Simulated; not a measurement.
# WS2: relaxation, part 2 of 4

Aim: relax the structure. Runs: cell and atoms relaxed (PAW); cell relaxed at 2 GPa (PAW); cell relaxed at 4 GPa (PAW); cell relaxed at 7 GPa (PAW); cell relaxed at 10 GPa (PAW); cell relaxed at 15 GPa (PAW).

DFT LDA.

## (5) The log goes on: cell relaxed at 2 GPa

Output, continued:

```text
automatic band count: iteration 1 solves 16 bands in place of 17: the levels show a gap, and the empty bands left out lie too high to hold charge; the band table lists the bands solved (type scf.n_extra_bands for more)
preconditioner: auto → none  [insulator: Δε(μ)=0.889 eV  Ē_g=8.611 eV  n_scr=16 (ndim 8)  ℏωp=22.4 eV  f_vac=0.003  ε∞_Penn≈7.7]
SCF iter   2: F=—  HF=-11871.677798 eV  |F-HF|=—  |Δ(HF+E_count)|=   5.31e-6  Δρ=5.37e-4  dr2=5.35e-4  ethr=1.08e-6  ⟨swp⟩=2.4  Hψ=1812  notcnv=0  defer=65
SCF iter   3: F=—  HF=-11871.677717 eV  |F-HF|=—  |Δ(HF+E_count)|=   8.14e-5  Δρ=2.27e-4  dr2=3.90e-5  ethr=1.08e-6  ⟨swp⟩=2.0  Hψ=1540  notcnv=0  defer=62
SCF iter   4: F=—  HF=-11871.677709 eV  |F-HF|=—  |Δ(HF+E_count)|=   7.71e-6  Δρ=6.66e-5  dr2=1.69e-6  ethr=1.50e-7  ⟨swp⟩=2.3  Hψ=1395  notcnv=0  defer=1
SCF iter   5: F=—  HF=-11871.677707 eV  |F-HF|=—  |Δ(HF+E_count)|=   2.36e-6  Δρ=1.70e-5  dr2=2.71e-7  ethr=6.50e-9  ⟨swp⟩=2.0  Hψ=1479  notcnv=0
SCF iter   6: F=—  HF=-11871.677707 eV  |F-HF|=—  |Δ(HF+E_count)|=   4.67e-8  Δρ=5.86e-6  dr2=1.71e-8  ethr=1.04e-9  ⟨swp⟩=2.1  Hψ=1537  notcnv=0
SCF iter   7: F=—  HF=-11871.677707 eV  |F-HF|=—  |Δ(HF+E_count)|=   2.67e-9  Δρ=1.73e-6  dr2=6.16e-10  ethr=6.57e-11  ⟨swp⟩=2.2  Hψ=1520  notcnv=0
SCF iter   8: F=-11871.677707 eV  HF=-11871.677707 eV  |F-HF|=3.64e-12  |Δ(HF+E_count)|=  1.09e-11  Δρ=3.20e-7  dr2=1.99e-11  ethr=1.00e-12  ⟨swp⟩=5.3  Hψ=5977  notcnv=0
SCF 5 converged in 8 iterations: F = -11871.677707 eV  dr2 = 1.99e-11
relax step   5: F+E_penalty+E_count = -11871.67770691 eV  Δ(F+E_penalty+E_count) = +1.269e-3 eV  max|allowed force component| = 4.595e-3 eV/Å  Δτ_max = 0.0023 Å  P = +1.894 GPa  Ω = 49.674 Å³  energy of the carried Pulay correction = +2.912e-4 eV  (8 SCF iters, accepted)
Crystal: 3 atoms, lattice volume = 49.445 Å³
iter 1 solved again at ethr=6.57e-7 eV; its pass at ethr=3.10e-3 eV (dr2=1.71e-4 eV) is discarded
SCF iter   1: F=—  HF=-11871.675247 eV  |F-HF|=—  |Δ(HF+E_count)|=         —  Δρ=6.23e-4  dr2=1.33e-4  ethr=6.57e-7  ⟨swp⟩=3.2  Hψ=5972  notcnv=0  defer=65
automatic band count: iteration 1 solves 16 bands in place of 17: the levels show a gap, and the empty bands left out lie too high to hold charge; the band table lists the bands solved (type scf.n_extra_bands for more)
preconditioner: auto → none  [insulator: Δε(μ)=0.860 eV  Ē_g=8.615 eV  n_scr=16 (ndim 8)  ℏωp=22.4 eV  f_vac=0.002  ε∞_Penn≈7.8]
SCF iter   2: F=—  HF=-11871.675210 eV  |F-HF|=—  |Δ(HF+E_count)|=   3.73e-5  Δρ=2.66e-4  dr2=1.65e-5  ethr=5.12e-7  ⟨swp⟩=2.0  Hψ=1561  notcnv=0  defer=65
SCF iter   3: F=—  HF=-11871.675208 eV  |F-HF|=—  |Δ(HF+E_count)|=   1.73e-6  Δρ=9.49e-5  dr2=6.83e-6  ethr=6.33e-8  ⟨swp⟩=2.1  Hψ=1543  notcnv=0  defer=65
SCF iter   4: F=—  HF=-11871.675208 eV  |F-HF|=—  |Δ(HF+E_count)|=   2.38e-7  Δρ=6.44e-5  dr2=5.76e-6  ethr=2.63e-8  ⟨swp⟩=2.0  Hψ=1577  notcnv=0  defer=65
SCF iter   5: F=—  HF=-11871.675207 eV  |F-HF|=—  |Δ(HF+E_count)|=   9.94e-7  Δρ=1.96e-5  dr2=4.26e-7  ethr=2.22e-8  ⟨swp⟩=2.0  Hψ=1320  notcnv=0  defer=65
SCF iter   6: F=-11871.675206 eV  HF=-11871.675207 eV  |F-HF|=7.34e-8  |Δ(HF+E_count)|=   6.94e-8  Δρ=9.45e-6  dr2=8.66e-8  ethr=1.14e-9  ⟨swp⟩=5.0  Hψ=3839  notcnv=0
SCF 6 converged in 6 iterations: F = -11871.675206 eV  dr2 = 8.66e-8
relax step   6: F+E_penalty+E_count = -11871.67520647 eV  Δ(F+E_penalty+E_count) = +2.500e-3 eV  max|allowed force component| = 2.901e-3 eV/Å  Δτ_max = 0.0079 Å  P = +1.978 GPa  Ω = 49.445 Å³  energy of the carried Pulay correction = +3.303e-4 eV  (6 SCF iters, dr2 threshold 2.97e-7 eV, accepted)
Crystal: 3 atoms, lattice volume = 49.453 Å³
iter 1 solved again at ethr=2.41e-9 eV; its pass at ethr=3.10e-3 eV (dr2=6.27e-7 eV) is discarded
SCF iter   1: F=—  HF=-11871.675297 eV  |F-HF|=—  |Δ(HF+E_count)|=         —  Δρ=3.55e-5  dr2=5.08e-7  ethr=2.41e-9  ⟨swp⟩=3.3  Hψ=5713  notcnv=0  defer=47
automatic band count: iteration 1 solves 16 bands in place of 17: the levels show a gap, and the empty bands left out lie too high to hold charge; the band table lists the bands solved (type scf.n_extra_bands for more)
preconditioner: auto → none  [insulator: Δε(μ)=0.862 eV  Ē_g=8.614 eV  n_scr=16 (ndim 8)  ℏωp=22.4 eV  f_vac=0.002  ε∞_Penn≈7.8]
SCF iter   2: F=—  HF=-11871.675297 eV  |F-HF|=—  |Δ(HF+E_count)|=   8.40e-8  Δρ=1.95e-5  dr2=4.21e-7  ethr=1.95e-9  ⟨swp⟩=2.0  Hψ=1621  notcnv=0  defer=47
SCF iter   3: F=—  HF=-11871.675297 eV  |F-HF|=—  |Δ(HF+E_count)|=   2.31e-8  Δρ=1.62e-5  dr2=3.16e-7  ethr=1.62e-9  ⟨swp⟩=2.0  Hψ=1479  notcnv=0  defer=47
SCF iter   4: F=—  HF=-11871.675297 eV  |F-HF|=—  |Δ(HF+E_count)|=   4.94e-8  Δρ=5.02e-6  dr2=1.43e-8  ethr=1.21e-9  ⟨swp⟩=2.2  Hψ=1271  notcnv=0  defer=47
SCF iter   5: F=—  HF=-11871.675297 eV  |F-HF|=—  |Δ(HF+E_count)|=   2.08e-9  Δρ=1.17e-6  dr2=9.12e-10  ethr=5.49e-11  ⟨swp⟩=2.2  Hψ=1383  notcnv=0  defer=47
SCF iter   6: F=-11871.675297 eV  HF=-11871.675297 eV  |F-HF|=2.15e-10  |Δ(HF+E_count)|=  8.00e-11  Δρ=4.62e-7  dr2=2.47e-10  ethr=2.02e-12  ⟨swp⟩=5.0  Hψ=4055  notcnv=0
SCF 7 converged in 6 iterations: F = -11871.675297 eV  dr2 = 2.47e-10
relax step   7: F+E_penalty+E_count = -11871.67529661 eV  Δ(F+E_penalty+E_count) = -9.015e-5 eV  max|allowed force component| = 9.095e-5 eV/Å  Δτ_max = 0.0005 Å  P = +1.999 GPa  Ω = 49.453 Å³  energy of the carried Pulay correction = +3.291e-4 eV  (6 SCF iters, dr2 threshold 5.26e-10 eV, accepted)
Initial wavefunctions: pseudopotential atomic-orbital guess (no wavefunctions were taken with the density)
iter 1 solved again at ethr=2.10e-7 eV; its pass at ethr=3.10e-3 eV (dr2=5.46e-5 eV) is discarded
SCF iter   1: F=—  HF=-11871.674999 eV  |F-HF|=—  |Δ(HF+E_count)|=         —  Δρ=5.28e-5  dr2=1.70e-7  ethr=2.10e-7  ⟨swp⟩=3.0  Hψ=8403  notcnv=0  defer=130
preconditioner: auto → none  [insulator: Δε(μ)=0.862 eV  Ē_g=9.014 eV  n_scr=16 (ndim 8)  ℏωp=22.4 eV  f_vac=0.002  ε∞_Penn≈7.2]
SCF iter   2: F=—  HF=-11871.674997 eV  |F-HF|=—  |Δ(HF+E_count)|=   1.44e-6  Δρ=2.59e-5  dr2=3.94e-8  ethr=6.55e-10  ⟨swp⟩=2.8  Hψ=2077  notcnv=0  defer=104
SCF iter   3: F=—  HF=-11871.674997 eV  |F-HF|=—  |Δ(HF+E_count)|=   1.72e-8  Δρ=3.57e-6  dr2=1.73e-8  ethr=1.52e-10  ⟨swp⟩=2.3  Hψ=1780  notcnv=0  defer=104
SCF iter   4: F=—  HF=-11871.674997 eV  |F-HF|=—  |Δ(HF+E_count)|=   3.34e-9  Δρ=1.36e-6  dr2=1.96e-9  ethr=6.64e-11  ⟨swp⟩=2.0  Hψ=1562  notcnv=0  defer=104
SCF iter   5: F=—  HF=-11871.674997 eV  |F-HF|=—  |Δ(HF+E_count)|=  3.09e-10  Δρ=6.63e-7  dr2=2.22e-10  ethr=7.55e-12  ⟨swp⟩=2.0  Hψ=1487  notcnv=0  defer=104
SCF iter   6: F=—  HF=-11871.674997 eV  |F-HF|=—  |Δ(HF+E_count)|=  2.91e-11  Δρ=3.66e-7  dr2=5.65e-11  ethr=1.00e-12  ⟨swp⟩=2.0  Hψ=1466  notcnv=0  defer=104
SCF iter   7: F=-11871.674997 eV  HF=-11871.674997 eV  |F-HF|=1.82e-12  |Δ(HF+E_count)|=  5.46e-12  Δρ=1.77e-7  dr2=9.48e-12  ethr=1.00e-12  ⟨swp⟩=6.0  Hψ=4840  notcnv=0
SCF 8 converged in 7 iterations: F = -11871.674997 eV  dr2 = 9.48e-12
relax step   8: F+E_penalty+E_count = -11871.67499726 eV  Δ(F+E_penalty+E_count) = +2.994e-4 eV  max|allowed force component| = 5.246e-5 eV/Å  Δτ_max = 0.0000 Å  P = +1.996 GPa  Ω = 49.453 Å³  stress off target by 4.01e-3 GPa  SCF on the basis re-selected at this cell (its energy is not comparable with the rows above)  (7 SCF iters)
basis re-selected at this cell: Δ(F+E_penalty+E_count) = +2.994e-4 eV, ΔP = -0.003 GPa vs the last step (what re-selecting the basis moved, of the pressure what is left beyond the Pulay correction that the steps carried, after the strain that the cell walked since its last selection, with what the two solves' SCF thresholds leave and, on support functions, any second-order correction that the steps lacked; it is no measure of the basis error at this ecutwfc). This SCF's stress stands 4.01e-3 GPa from its target on what of the cell is left free (relax.cell.stress_tol is 5.00e-2 GPa) and its largest allowed force component is 5.25e-5 eV/Å (relax.f_tol is 2.00e-3 eV/Å): within both
SCF converged after 7 iterations
Free energy (F): -11871.674997 eV
Harris-Foulkes:  -11871.674997 eV  (|F-HF|=1.82e-12)
Internal energy: -11871.674997 eV  (E = F + TS)
E sigma→0 (E₀):  -11871.674997 eV
Fermi energy:    12.955839 eV
--- Per-component energies (eV) ---
  E_band       = -161.335177
  E_kinetic    = 671.331621
  E_local      = -1577.302571  (includes V_loc(G=0)·N_el)
  E_nonlocal   = 65.418084
  E_hartree    = 619.446253
  E_xc         = -460.359611
  E_vxc        = -418.010847  (∫ρ·V_xc dr)
  E_paw        = -9447.535569  (= ΣΔE_a)
  E_vpaw       = -141.664001  (= ΣTr[D̂ρ^β])
  E_aug_tail   = -0.000066  (compensation charges beyond the density's cutoff)
  E_ewald      = -1743.262685
  E_core_change = 0.589548  (= ΣΔE_core)
  E_smearing   = -0.000000  (= −TS)
  E_closure    = 0.000000  (closes the sum)
  Σ components = -11871.674997   (vs F -11871.674997, Δ=0.00e0)
--- Forces (eV/Å), atoms counted from 1 ---
  atom   1  W      0.00000000     0.00000000     0.00005305
  atom   2  S     -0.00000000     0.00000000    -0.00000124
  atom   3  S      0.00000000     0.00000000    -0.00005004
  max |Σ_I F_I| component: 1.77e-6 eV/Å
--- Stress (GPa, compression-positive) ---
        1.996639       0.000000       0.000000
        0.000000       1.996639      -0.000000
        0.000000      -0.000000       1.995987
  P = ⅓ Tr σ = 1.9964 GPa (19.964 kbar)
--- Relaxed structure (7 steps of the walk, 5 accepted, 1 SCFs on fresh bases) ---
  F+E_penalty+E_count = -11871.67499726 eV   max|allowed force component| = 5.246e-5 eV/Å   (the final SCF, on the basis selected at the relaxed cell)
  cell:  # Å, volume = 49.4525 Å³
    - [1.5585237212684804, 0.8998140900127746, 5.877206362743706]
    - [-1.5585237212684804, 0.8998140900127746, 5.877206362743706]
    - [-3.372330144720698e-17, -1.7996281800255491, 5.877206362743706]
  atoms:
    - { symbol: W, position: [-0.0006418961706048118, -0.0006418961706048118, -0.0006418961706048118] }
    - { symbol: S, position: [0.7545103133209612, 0.7545103133209612, 0.7545103133209612] }
    - { symbol: S, position: [0.5774315828496435, 0.5774315828496435, 0.5774315828496435] }
```

Wall time 46 s (1 thread of Arm Neoverse V1, shared host); peak memory 0.35 GiB.

Step by step:

```tsv
step	energy from step 1 (eV/cell)	largest force component (eV/Å)	pressure (GPa)	volume (Å³)
1	0.0000	0.0003	0.00	51.40
2x	0.0565	0.2442	4.65	47.60
3	0.0070	0.0551	1.49	49.83
4x	0.0116	0.1944	2.99	49.52
5	0.0083	0.0046	1.89	49.67
6	0.0108	0.0029	1.98	49.45
7	0.0107	0.0001	2.00	49.45
8	0.0110	0.0001	2.00	49.45
```

Step 1 is the start. Step 8 repeats the geometry before on a plane-wave basis chosen anew for that cell, so the energy can jump there without any move; the table keeps such jumps. 2 steps were tried and not accepted (marked x).

| input's cell | before | after | change |
| --- | --- | --- | --- |
| a (Å) | 6.322 | 6.147 | -2.8 % |
| b (Å) | 6.322 | 6.147 | -2.8 % |
| c (Å) | 6.322 | 6.147 | -2.8 % |
| α (°) | 28.67 | 29.38 | +0.71° |
| β (°) | 28.67 | 29.38 | +0.71° |
| γ (°) | 28.67 | 29.38 | +0.71° |
| volume (Å³/atom) | 17.13 | 16.48 | -3.8 % |

The largest move, 0.05 Å, apart from the change of the cell, is shared by several atoms, S3 among them.

## (6) Cell relaxed at 4 GPa, PAW

File input.yaml:

```yaml
crystal:
  lattice:
    - [1.56500468402, 0.9035558756, 6.05792589825]
    - [-1.56500468402, 0.9035558756, 6.05792589825]
    - [0.0, -1.8071117512, 6.05792589825]
  atoms:
    - { symbol: W, position: [-0.000658482397, -0.000658482397, -0.000658482397] }
    - { symbol: S, position: [0.751825117802, 0.751825117802, 0.751825117802] }
    - { symbol: S, position: [0.580133364595, 0.580133364595, 0.580133364595] }
kpoints:
  mp_grid: { grid: [8, 8, 8] }
scf:
  occupations: { method: fixed }
hamiltonian:
  xc: lda
  pseudopotentials: { kind: paw }
relax:
  f_tol: 0.002
  max_steps: 80
  cell: { p_target: 4 }
output:
  forces: true
  stress: true
```

Run with:

```console
$ dft run input.yaml --threads 1 --pin off --max-ram 3072MiB --backend cpu --events-out ev --progress --plain --runs-dir out
```

Log (excerpt; [...] marks lines left out):

```text
[...]
[... 4 set-up lines as earlier in the session ...]
[...]
Crystal: 3 atoms, lattice volume = 51.398 Å³
Basis set: ecut = 420 eV, 999 PW (Γ), FFT grids on a1−a3, a2−a3, a3
[...]
relax step   3: F+E_penalty+E_count = -11871.65990864 eV  Δ(F+E_penalty+E_count) = -8.104e-2 eV  max|allowed force component| = 4.980e-2 eV/Å  Δτ_max = 0.0423 Å  P = +3.444 GPa  Ω = 48.560 Å³  energy of the carried Pulay correction = +4.849e-4 eV  (6 SCF iters, dr2 threshold 3.00e-7 eV, accepted)
[...]
SCF iter   6: F=-11871.647513 eV  HF=-11871.647513 eV  |F-HF|=6.30e-8  |Δ(HF+E_count)|=   3.28e-7  Δρ=1.50e-5  dr2=1.02e-7  ethr=1.15e-9  ⟨swp⟩=3.8  Hψ=4492  notcnv=0
[...]
```

## (7) More of the same log: cell relaxed at 4 GPa

Output, continued:

```text
relax step   4: F+E_penalty+E_count = -11871.64751315 eV  Δ(F+E_penalty+E_count) = +1.240e-2 eV  max|allowed force component| = 2.510e-1 eV/Å  Δτ_max = 0.0007 Å  P = +5.598 GPa  Ω = 48.107 Å³  energy of the carried Pulay correction = +5.647e-4 eV  (6 SCF iters, dr2 threshold 3.00e-7 eV, rejected (line search))
Crystal: 3 atoms, lattice volume = 48.389 Å³
iter 1 solved again at ethr=3.25e-6 eV; its pass at ethr=3.10e-3 eV (dr2=8.45e-4 eV) is discarded
SCF iter   1: F=—  HF=-11871.657050 eV  |F-HF|=—  |Δ(HF+E_count)|=         —  Δρ=8.66e-4  dr2=8.36e-4  ethr=3.25e-6  ⟨swp⟩=2.1  Hψ=5679  notcnv=0  defer=65
automatic band count: iteration 1 solves 16 bands in place of 17: the levels show a gap, and the empty bands left out lie too high to hold charge; the band table lists the bands solved (type scf.n_extra_bands for more)
preconditioner: auto → none  [insulator: Δε(μ)=0.787 eV  Ē_g=8.681 eV  n_scr=16 (ndim 8)  ℏωp=22.6 eV  f_vac=0.001  ε∞_Penn≈7.8]
SCF iter   2: F=—  HF=-11871.657205 eV  |F-HF|=—  |Δ(HF+E_count)|=   1.54e-4  Δρ=1.07e-3  dr2=2.13e-3  ethr=3.22e-6  ⟨swp⟩=3.1  Hψ=1873  notcnv=0  defer=65  recentre
SCF iter   3: F=—  HF=-11871.656886 eV  |F-HF|=—  |Δ(HF+E_count)|=   3.19e-4  Δρ=3.83e-4  dr2=1.23e-4  ethr=3.22e-6  ⟨swp⟩=2.3  Hψ=1639  notcnv=0  defer=65
SCF iter   4: F=—  HF=-11871.656857 eV  |F-HF|=—  |Δ(HF+E_count)|=   2.89e-5  Δρ=6.51e-5  dr2=9.00e-7  ethr=4.72e-7  ⟨swp⟩=2.1  Hψ=1484  notcnv=0  defer=27
SCF iter   5: F=—  HF=-11871.656856 eV  |F-HF|=—  |Δ(HF+E_count)|=   1.16e-6  Δρ=1.97e-5  dr2=2.10e-7  ethr=3.46e-9  ⟨swp⟩=2.1  Hψ=1623  notcnv=0
SCF iter   6: F=—  HF=-11871.656856 eV  |F-HF|=—  |Δ(HF+E_count)|=   1.21e-8  Δρ=9.94e-6  dr2=1.26e-7  ethr=8.08e-10  ⟨swp⟩=2.1  Hψ=1582  notcnv=0
SCF iter   7: F=—  HF=-11871.656856 eV  |F-HF|=—  |Δ(HF+E_count)|=   2.51e-8  Δρ=2.30e-6  dr2=1.69e-9  ethr=4.85e-10  ⟨swp⟩=2.1  Hψ=1398  notcnv=0
SCF iter   8: F=—  HF=-11871.656856 eV  |F-HF|=—  |Δ(HF+E_count)|=  1.69e-10  Δρ=4.45e-7  dr2=7.04e-11  ethr=6.48e-12  ⟨swp⟩=2.2  Hψ=1691  notcnv=0
SCF iter   9: F=-11871.656856 eV  HF=-11871.656856 eV  |F-HF|=1.82e-12  |Δ(HF+E_count)|=  1.64e-11  Δρ=1.55e-7  dr2=5.72e-12  ethr=1.00e-12  ⟨swp⟩=6.7  Hψ=5278  notcnv=0
SCF 5 converged in 9 iterations: F = -11871.656856 eV  dr2 = 5.72e-12
relax step   5: F+E_penalty+E_count = -11871.65685554 eV  Δ(F+E_penalty+E_count) = +3.053e-3 eV  max|allowed force component| = 1.052e-2 eV/Å  Δτ_max = 0.0033 Å  P = +3.863 GPa  Ω = 48.389 Å³  energy of the carried Pulay correction = +5.149e-4 eV  (9 SCF iters, accepted)
Crystal: 3 atoms, lattice volume = 48.154 Å³
Basis set: ecut = 420 eV, 955 PW (Γ), FFT grids on a1−a3, a2−a3, a3
iter 1 solved again at ethr=7.38e-7 eV; its pass at ethr=3.10e-3 eV (dr2=1.92e-4 eV) is discarded
SCF iter   1: F=—  HF=-11871.651651 eV  |F-HF|=—  |Δ(HF+E_count)|=         —  Δρ=6.92e-4  dr2=1.58e-4  ethr=7.38e-7  ⟨swp⟩=3.0  Hψ=6167  notcnv=0  defer=65
automatic band count: iteration 1 solves 16 bands in place of 17: the levels show a gap, and the empty bands left out lie too high to hold charge; the band table lists the bands solved (type scf.n_extra_bands for more)
preconditioner: auto → none  [insulator: Δε(μ)=0.754 eV  Ē_g=8.684 eV  n_scr=16 (ndim 8)  ℏωp=22.7 eV  f_vac=0.001  ε∞_Penn≈7.8]
SCF iter   2: F=—  HF=-11871.651607 eV  |F-HF|=—  |Δ(HF+E_count)|=   4.38e-5  Δρ=2.96e-4  dr2=2.04e-5  ethr=6.06e-7  ⟨swp⟩=2.0  Hψ=1546  notcnv=0  defer=65
SCF iter   3: F=—  HF=-11871.651606 eV  |F-HF|=—  |Δ(HF+E_count)|=   1.33e-6  Δρ=1.12e-4  dr2=1.17e-5  ethr=7.86e-8  ⟨swp⟩=2.0  Hψ=1580  notcnv=0  defer=65
SCF iter   4: F=—  HF=-11871.651605 eV  |F-HF|=—  |Δ(HF+E_count)|=   1.45e-6  Δρ=6.61e-5  dr2=4.76e-6  ethr=4.50e-8  ⟨swp⟩=2.0  Hψ=1555  notcnv=0  defer=65
SCF iter   5: F=—  HF=-11871.651604 eV  |F-HF|=—  |Δ(HF+E_count)|=   8.19e-7  Δρ=2.20e-5  dr2=4.55e-7  ethr=1.83e-8  ⟨swp⟩=2.0  Hψ=1340  notcnv=0  defer=65
SCF iter   6: F=-11871.651604 eV  HF=-11871.651604 eV  |F-HF|=8.39e-8  |Δ(HF+E_count)|=   6.88e-8  Δρ=1.05e-5  dr2=1.00e-7  ethr=1.15e-9  ⟨swp⟩=4.9  Hψ=3802  notcnv=0
SCF 6 converged in 6 iterations: F = -11871.651604 eV  dr2 = 1.00e-7
relax step   6: F+E_penalty+E_count = -11871.65160371 eV  Δ(F+E_penalty+E_count) = +5.252e-3 eV  max|allowed force component| = 1.229e-3 eV/Å  Δτ_max = 0.0087 Å  P = +3.988 GPa  Ω = 48.154 Å³  energy of the carried Pulay correction = +5.561e-4 eV  (6 SCF iters, dr2 threshold 3.00e-7 eV, accepted)
[... 1 set-up line as earlier in the session ...]
iter 1 solved again at ethr=2.19e-7 eV; its pass at ethr=3.10e-3 eV (dr2=5.70e-5 eV) is discarded
SCF iter   1: F=—  HF=-11871.651129 eV  |F-HF|=—  |Δ(HF+E_count)|=         —  Δρ=8.51e-5  dr2=5.03e-7  ethr=2.19e-7  ⟨swp⟩=3.0  Hψ=8364  notcnv=0  defer=130
preconditioner: auto → none  [insulator: Δε(μ)=0.754 eV  Ē_g=9.086 eV  n_scr=16 (ndim 8)  ℏωp=22.7 eV  f_vac=0.001  ε∞_Penn≈7.2]
SCF iter   2: F=—  HF=-11871.651129 eV  |F-HF|=—  |Δ(HF+E_count)|=   9.91e-8  Δρ=4.32e-5  dr2=3.76e-7  ethr=1.94e-9  ⟨swp⟩=2.1  Hψ=1622  notcnv=0  defer=97
SCF iter   3: F=—  HF=-11871.651129 eV  |F-HF|=—  |Δ(HF+E_count)|=   1.03e-7  Δρ=3.03e-5  dr2=7.78e-7  ethr=1.45e-9  ⟨swp⟩=2.2  Hψ=1717  notcnv=0  defer=97
SCF iter   4: F=—  HF=-11871.651129 eV  |F-HF|=—  |Δ(HF+E_count)|=   1.10e-7  Δρ=2.99e-6  dr2=1.47e-9  ethr=1.45e-9  ⟨swp⟩=2.0  Hψ=1468  notcnv=0  defer=98
SCF iter   5: F=—  HF=-11871.651129 eV  |F-HF|=—  |Δ(HF+E_count)|=  3.82e-11  Δρ=1.48e-6  dr2=7.25e-10  ethr=5.67e-12  ⟨swp⟩=2.1  Hψ=1761  notcnv=0  defer=98
SCF iter   6: F=—  HF=-11871.651129 eV  |F-HF|=—  |Δ(HF+E_count)|=  8.91e-11  Δρ=5.84e-7  dr2=6.47e-11  ethr=2.79e-12  ⟨swp⟩=2.1  Hψ=1503  notcnv=0  defer=98
SCF iter   7: F=-11871.651129 eV  HF=-11871.651129 eV  |F-HF|=1.82e-12  |Δ(HF+E_count)|=  1.27e-11  Δρ=1.19e-7  dr2=2.25e-12  ethr=1.00e-12  ⟨swp⟩=6.3  Hψ=5001  notcnv=0
SCF 7 converged in 7 iterations: F = -11871.651129 eV  dr2 = 2.25e-12
relax step   7: F+E_penalty+E_count = -11871.65112873 eV  Δ(F+E_penalty+E_count) = +4.750e-4 eV  max|allowed force component| = 1.105e-3 eV/Å  Δτ_max = 0.0000 Å  P = +3.983 GPa  Ω = 48.154 Å³  stress off target by 2.24e-2 GPa  SCF on the basis re-selected at this cell (its energy is not comparable with the rows above)  (7 SCF iters)
basis re-selected at this cell: Δ(F+E_penalty+E_count) = +4.750e-4 eV, ΔP = -0.005 GPa vs the last step (what re-selecting the basis moved, of the pressure what is left beyond the Pulay correction that the steps carried, after the strain that the cell walked since its last selection, with what the two solves' SCF thresholds leave and, on support functions, any second-order correction that the steps lacked; it is no measure of the basis error at this ecutwfc). This SCF's stress stands 2.24e-2 GPa from its target on what of the cell is left free (relax.cell.stress_tol is 5.00e-2 GPa) and its largest allowed force component is 1.10e-3 eV/Å (relax.f_tol is 2.00e-3 eV/Å): within both
SCF converged after 7 iterations
Free energy (F): -11871.651129 eV
Harris-Foulkes:  -11871.651129 eV  (|F-HF|=1.82e-12)
Internal energy: -11871.651129 eV  (E = F + TS)
E sigma→0 (E₀):  -11871.651129 eV
Fermi energy:    13.535928 eV
--- Per-component energies (eV) ---
  E_band       = -149.197175
  E_kinetic    = 672.403093
  E_local      = -1503.397640  (includes V_loc(G=0)·N_el)
  E_nonlocal   = 65.502432
  E_hartree    = 588.313337
  E_xc         = -460.824331
  E_vxc        = -418.607674  (∫ρ·V_xc dr)
  E_paw        = -9447.594825  (= ΣΔE_a)
  E_vpaw       = -141.723997  (= ΣTr[D̂ρ^β])
  E_aug_tail   = -0.000067  (compensation charges beyond the density's cutoff)
  E_ewald      = -1786.642676
  E_core_change = 0.589548  (= ΣΔE_core)
  E_smearing   = -0.000000  (= −TS)
  E_closure    = 0.000000  (closes the sum)
  Σ components = -11871.651129   (vs F -11871.651129, Δ=0.00e0)
--- Forces (eV/Å), atoms counted from 1 ---
  atom   1  W      0.00000000    -0.00000000    -0.00066395
  atom   2  S     -0.00000000     0.00000000    -0.00044019
  atom   3  S      0.00000000    -0.00000000     0.00110480
  max |Σ_I F_I| component: 6.56e-7 eV/Å
--- Stress (GPa, compression-positive) ---
        3.977610       0.000000       0.000000
        0.000000       3.977610      -0.000000
        0.000000      -0.000000       3.992656
  P = ⅓ Tr σ = 3.9826 GPa (39.826 kbar)
--- Relaxed structure (6 steps of the walk, 5 accepted, 1 SCFs on fresh bases) ---
  F+E_penalty+E_count = -11871.65112873 eV   max|allowed force component| = 1.105e-3 eV/Å   (the final SCF, on the basis selected at the relaxed cell)
  cell:  # Å, volume = 48.1543 Å³
    - [1.552474089862023, 0.8963213336917584, 5.7676058393606455]
    - [-1.552474089862023, 0.8963213336917584, 5.7676058393606455]
    - [-5.543999160508421e-17, -1.7926426673835167, 5.7676058393606455]
  atoms:
    - { symbol: W, position: [-0.0006247999483026109, -0.0006247999483026111, -0.000624799948302611] }
    - { symbol: S, position: [0.7562272948006967, 0.7562272948006967, 0.7562272948006967] }
    - { symbol: S, position: [0.5756975051476061, 0.5756975051476061, 0.5756975051476061] }
```

It took 39 s on 1 thread of Arm Neoverse V1, shared host; peak memory 0.36 GiB.

The steps of the relaxation:

```tsv
step	energy from step 1 (eV/cell)	largest force component (eV/Å)	pressure (GPa)	volume (Å³)
1	0.0000	0.0003	0.00	51.40
2	0.1071	0.2550	7.52	46.56
3	0.0261	0.0498	3.44	48.56
4x	0.0385	0.2510	5.60	48.11
5	0.0291	0.0105	3.86	48.39
6	0.0344	0.0012	3.99	48.15
7	0.0349	0.0011	3.98	48.15
```

Step 1 is the start. Step 7 repeats the geometry before on a plane-wave basis chosen anew for that cell, so the energy can jump there without any move; the table keeps such jumps. 1 step was tried and not accepted (marked x).

| input's cell | before | after | change |
| --- | --- | --- | --- |
| a (Å) | 6.322 | 6.040 | -4.5 % |
| b (Å) | 6.322 | 6.040 | -4.5 % |
| c (Å) | 6.322 | 6.040 | -4.5 % |
| α (°) | 28.67 | 29.79 | +1.12° |
| β (°) | 28.67 | 29.79 | +1.12° |
| γ (°) | 28.67 | 29.79 | +1.12° |
| volume (Å³/atom) | 17.13 | 16.05 | -6.3 % |

The largest move, 0.08 Å, apart from the change of the cell, is shared by several atoms, S3 among them.

(Continued in part 3 of 4.)
